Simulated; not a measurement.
# CH4OSSi: reading failed and doubtful runs

Aim: try 3 inputs for CH4OSSi as typed, read how each ends, and find what has to change.

Computed with an electronic-structure code, Gaussian basis. Level: the settings change from run to run.

## Step 1: The molecule

The geometry comes from an earlier relaxation with PBE0-D4 in a triple-zeta def2 set; it is a stationary point, not always the lowest conformer.

SMILES `S[SiH]1CO1`, 8 atoms, charge 0, spin multiplicity 1.

Atoms are counted from 1 here; the program's logs count them from 0.

Bond lengths: S1–Si2 2.112 Å, S1–H5 1.344 Å, Si2–C3 1.798 Å, Si2–O4 1.652 Å, Si2–H6 1.476 Å, C3–O4 1.486 Å, C3–H7 1.088 Å, C3–H8 1.088 Å. Angles: Si2–S1–H5 93.3°, S1–Si2–C3 121.3°, S1–Si2–O4 119.9°, S1–Si2–H6 110.9°, C3–Si2–O4 50.8°, C3–Si2–H6 124.3°, O4–Si2–H6 116.6°, Si2–C3–O4 59.5°, Si2–C3–H7 121.5°, Si2–C3–H8 122.9°, O4–C3–H7 112.5°, O4–C3–H8 112.8°, H7–C3–H8 113.3°, Si2–O4–C3 69.7°.

Geometry (Å):

```xyz
8
CH4OSSi
S    -2.0678    0.1279   -0.7414
Si   -0.1274    0.4437    0.0300
C     1.1073   -0.8629    0.0126
O     0.4234   -0.4885    1.2781
H    -2.4704    1.3769   -0.4532
H     0.1877    1.8845    0.0920
H     0.8625   -1.8731   -0.3104
H     2.1769   -0.6656    0.0365
```

## Step 2: Attempt 1

Contents of in.yaml:

```yaml
crystal:
  periodic: [false, false, false]
  atoms:
    - {symbol: S, position_ang: [-2.067816, 0.127869, -0.741443]}
    - {symbol: Si, position_ang: [-0.127365, 0.443674, 0.030025]}
    - {symbol: C, position_ang: [1.107308, -0.862949, 0.012623]}
    - {symbol: O, position_ang: [0.423354, -0.488510, 1.278143]}
    - {symbol: H, position_ang: [-2.470443, 1.376934, -0.453177]}
    - {symbol: H, position_ang: [0.187657, 1.884515, 0.091957]}
    - {symbol: H, position_ang: [2.176880, -0.365564, 0.336534]}
    - {symbol: H, position_ang: [2.176880, -0.665564, 0.036534]}
basis:
  gaussian: {orbitals: aug-cc-pVDZ}
magnetization: {spin_polarized: true, initial_magnetization: 2}
hamiltonian: {xc: {name: PBE-QIDH}}
output: {forces: true}
```

Run with:

```
$ dft run in.yaml --threads 2 --pin off --events-out ev --progress --plain --max-ram 4352MiB
```

Output (excerpt; [...] marks lines left out):

```text
Functional definition: PBE-QIDH
  name "PBE-QIDH"
  cite "Brémond, Sancho-García, Pérez-Jiménez & Adamo, J. Chem. Phys. 141, 031101 (2014) doi:10.1063/1.4890314"
  cite "Perdew, Burke & Ernzerhof, Phys. Rev. Lett. 77, 3865 (1996) doi:10.1103/PhysRevLett.77.3865"
[...]
1353 factors; integrals over basis functions are off by at most 7.8e-4 eV
[...]
mean field -21825.63781899 eV, -802.0773958994 hartree, gradient 2.2e-6 eV, S^2 2.012986; 4 other end points of the search recorded, 0 dependent functions left out
12 core orbitals not correlated: weight in the atoms' cores, before any rotation towards them, 1.000 or more for the frozen orbitals, at most 0.000 for the correlated occupied ones
reference -21825.63784397 eV, -802.0773968173 hartree; 13, 11 occupied and 111, 113 virtual orbitals, 1353 factors
second order -17.98860131 eV of doubles, -0.00000000 eV of singles
[...]
Total energy: -21831.63404441 eV, -802.2977531189 hartree
Atom 0 at    -2.067816     0.127869    -0.741443 Å, force     0.113641     0.034745     0.089847 eV/Å
Atom 1 at    -0.127365     0.443674     0.030025 Å, force    -2.128144     0.475047    -2.266514 eV/Å
Atom 2 at     1.107308    -0.862949     0.012623 Å, force   -10.485519    -1.330181    -0.986534 eV/Å
Atom 3 at     0.423354    -0.488510     1.278143 Å, force     2.923644    -1.436230     0.343496 eV/Å
Atom 4 at    -2.470443     1.376934    -0.453177 Å, force    -0.272219     0.272972    -0.011024 eV/Å
Atom 5 at     0.187657     1.884515     0.091957 Å, force     0.131096    -0.009774     0.022009 eV/Å
Atom 6 at     2.176880    -0.365564     0.336534 Å, force     4.515879    33.198053    33.991029 eV/Å
Atom 7 at     2.176880    -0.665564     0.036534 Å, force     5.201623   -31.204632   -31.182308 eV/Å
Dipole moment:    -0.319017     0.414536    -0.281770 e Å
```

Wall time 22 s (2 threads of Arm Neoverse V2, shared host); peak memory 0.82 GiB.

**Diagnosis.** It ended without an error, which proves nothing about the input. One atom was put on top of another. The shortest distance is 0.42 Å (H7–H8), against 1.09 Å in the relaxed molecule. It also asks for charge 0 and multiplicity 3, another species or state than the molecule above. Its energy is no property of the relaxed molecule. Fix: restore the atom's position, and set charge and spin to those of the species named.

## Step 3: Attempt 2

Contents of in.yaml:

```yaml
crystal:
  periodic: [false, false, false]
  atoms:
    - {symbol: S, position_ang: [-2.067816, 0.127869, -0.741443]}
    - {symbol: Si, position_ang: [-0.127365, 0.443674, 0.030025]}
    - {symbol: C, position_ang: [1.107308, -0.862949, 0.012623]}
    - {symbol: O, position_ang: [0.423354, -0.488510, 1.278143]}
    - {symbol: H, position_ang: [-2.470443, 1.376934, -0.453177]}
    - {symbol: H, position_ang: [0.187657, 1.884515, 0.091957]}
    - {symbol: H, position_ang: [0.862526, -1.873069, -0.310361]}
    - {symbol: H, position_ang: [2.176880, -0.665564, 0.036534]}
basis:
  gaussian: {orbitals: def2-TZVPP}
hamiltonian: {xc: {name: wB97M-V}, dispersion: rvv10}
accuracy: high
output: {forces: true}
```

Launched as before.

Output:

```text
Error: invalid value for `hamiltonian.dispersion`: this functional's text states its nonlocal part
```

Run time: 0.05 s. Hardware: 2 threads of Arm Neoverse V2, shared host.

Diagnosis: Refused before any calculation. The dispersion term doesn't go with the functional. Fix: leave the dispersion key out, since this functional holds its own nonlocal correlation.

## Step 4: Attempt 3

Contents of in.yaml:

```yaml
crystal:
  periodic: [false, false, false]
  atoms:
    - {symbol: S, position_ang: [-1.988264, 0.004368, -0.617265]}
    - {symbol: Si, position_ang: [-0.173336, 0.314196, 0.140887]}
    - {symbol: C, position_ang: [1.002951, -0.940413, 0.089314]}
    - {symbol: O, position_ang: [0.330577, -0.612652, 1.243373]}
    - {symbol: H, position_ang: [-2.557300, 1.423562, -0.265589]}
    - {symbol: H, position_ang: [0.091735, 1.749648, 0.037737]}
    - {symbol: H, position_ang: [0.768173, -1.951056, -0.244489]}
    - {symbol: H, position_ang: [2.296665, -0.502267, 0.134173]}
basis:
  gaussian: {orbitals: aug-pcseg-2}
hamiltonian: {xc: {name: B97}}
relax: {f_tol: 0.001, max_steps: 1}
```

The command is unchanged.

Output:

```text
Functional definition: B97
  name "B97"
  cite "Becke, J. Chem. Phys. 107, 8554 (1997) doi:10.1063/1.475007"
  parameter cx = 0.1943
  parameter cx0 = 0.8094
  parameter cx1 = 0.5073
  parameter cx2 = 0.7481
  parameter css0 = 0.1737
  parameter css1 = 2.3487
  parameter css2 = -2.4868
  parameter cos0 = 0.9454
  parameter cos1 = 0.7471
  parameter cos2 = -4.5961
  exchange = spin_sum(e_x_unif_s*poly(b97_u_x, cx0, cx1, cx2)) + cx*exact_x
  correlation = spin_sum(e_c_pw_same_spin*poly(b97_u_same, css0, css1, css2))
      + integral(e_c_pw_opposite_spin*poly(b97_u_opposite, cos0, cos1, cos2))
1318 factors; their error is unknown
mean field evaluation 1: about -21850.4932 eV, gradient 6.4e1 eV
mean field evaluation 2: about -21797.1666 eV, gradient 1.5e2 eV
mean field evaluation 4: about -21858.8127 eV, gradient 1.1e1 eV
mean field evaluation 8: about -21859.0809 eV, gradient 2.0e-1 eV
mean field evaluation 16: about -21859.1413 eV, gradient 6.9e-4 eV
mean field -21859.14128714 eV, -803.3086256444 hartree, gradient 2.5e-5 eV, S^2 0.000000; 0 other end points of the search recorded, 0 dependent functions left out
the calculation of the forces begins
reference -21859.14133105 eV, -803.3086272580 hartree; 24, 24 occupied and 260, 260 virtual orbitals, 1318 factors
relax step   1: F+E_penalty+E_count = -21859.14128714 eV  Δ(F+E_penalty+E_count) = +0.000e0 eV  max|allowed force component| = 6.878e0 eV/Å  Δτ_max = 0.0000 Å  (32 SCF iters, accepted)
Error: geometry relaxation did not converge after 1 steps: max|allowed force component| = 6.88e0 eV/Å (threshold 1.0e-3). Raise `relax.max_steps` over both its present limit and 1, loosen `relax.f_tol`, or start from a geometry closer to equilibrium. Where this run's directory can be resumed (`checkpoint.write`), a resume goes on for up to `relax.max_steps` more
```

It took 16 s on 2 threads of Arm Neoverse V2, shared host; peak memory 0.92 GiB.

What is wrong: The run did not converge. The relaxation is allowed too few steps for its threshold. The start was also shaken off the relaxed geometry, so there is far to go. Its coordinates are also moved off the relaxed structure. To mend it, raise relax.max_steps.

## Step 5: How the tries ended

```
attempt                 level          ended                                                      cause    time
      1  PBE-QIDH/aug-cc-pVDZ      converged                         one atom was put on top of another    22 s
      2    wB97M-V/def2-TZVPP        refused         the dispersion term doesn't go with the functional  0.05 s
      3       B97/aug-pcseg-2  not converged  the relaxation is allowed too few steps for its threshold    16 s
```

**Reading.** 1 converged, 1 refused, 1 not converged. A refusal costs next to no computing time. The dangerous case is the input that converges on a wrong geometry, charge, spin, basis or grid: often only a look at the input shows it.
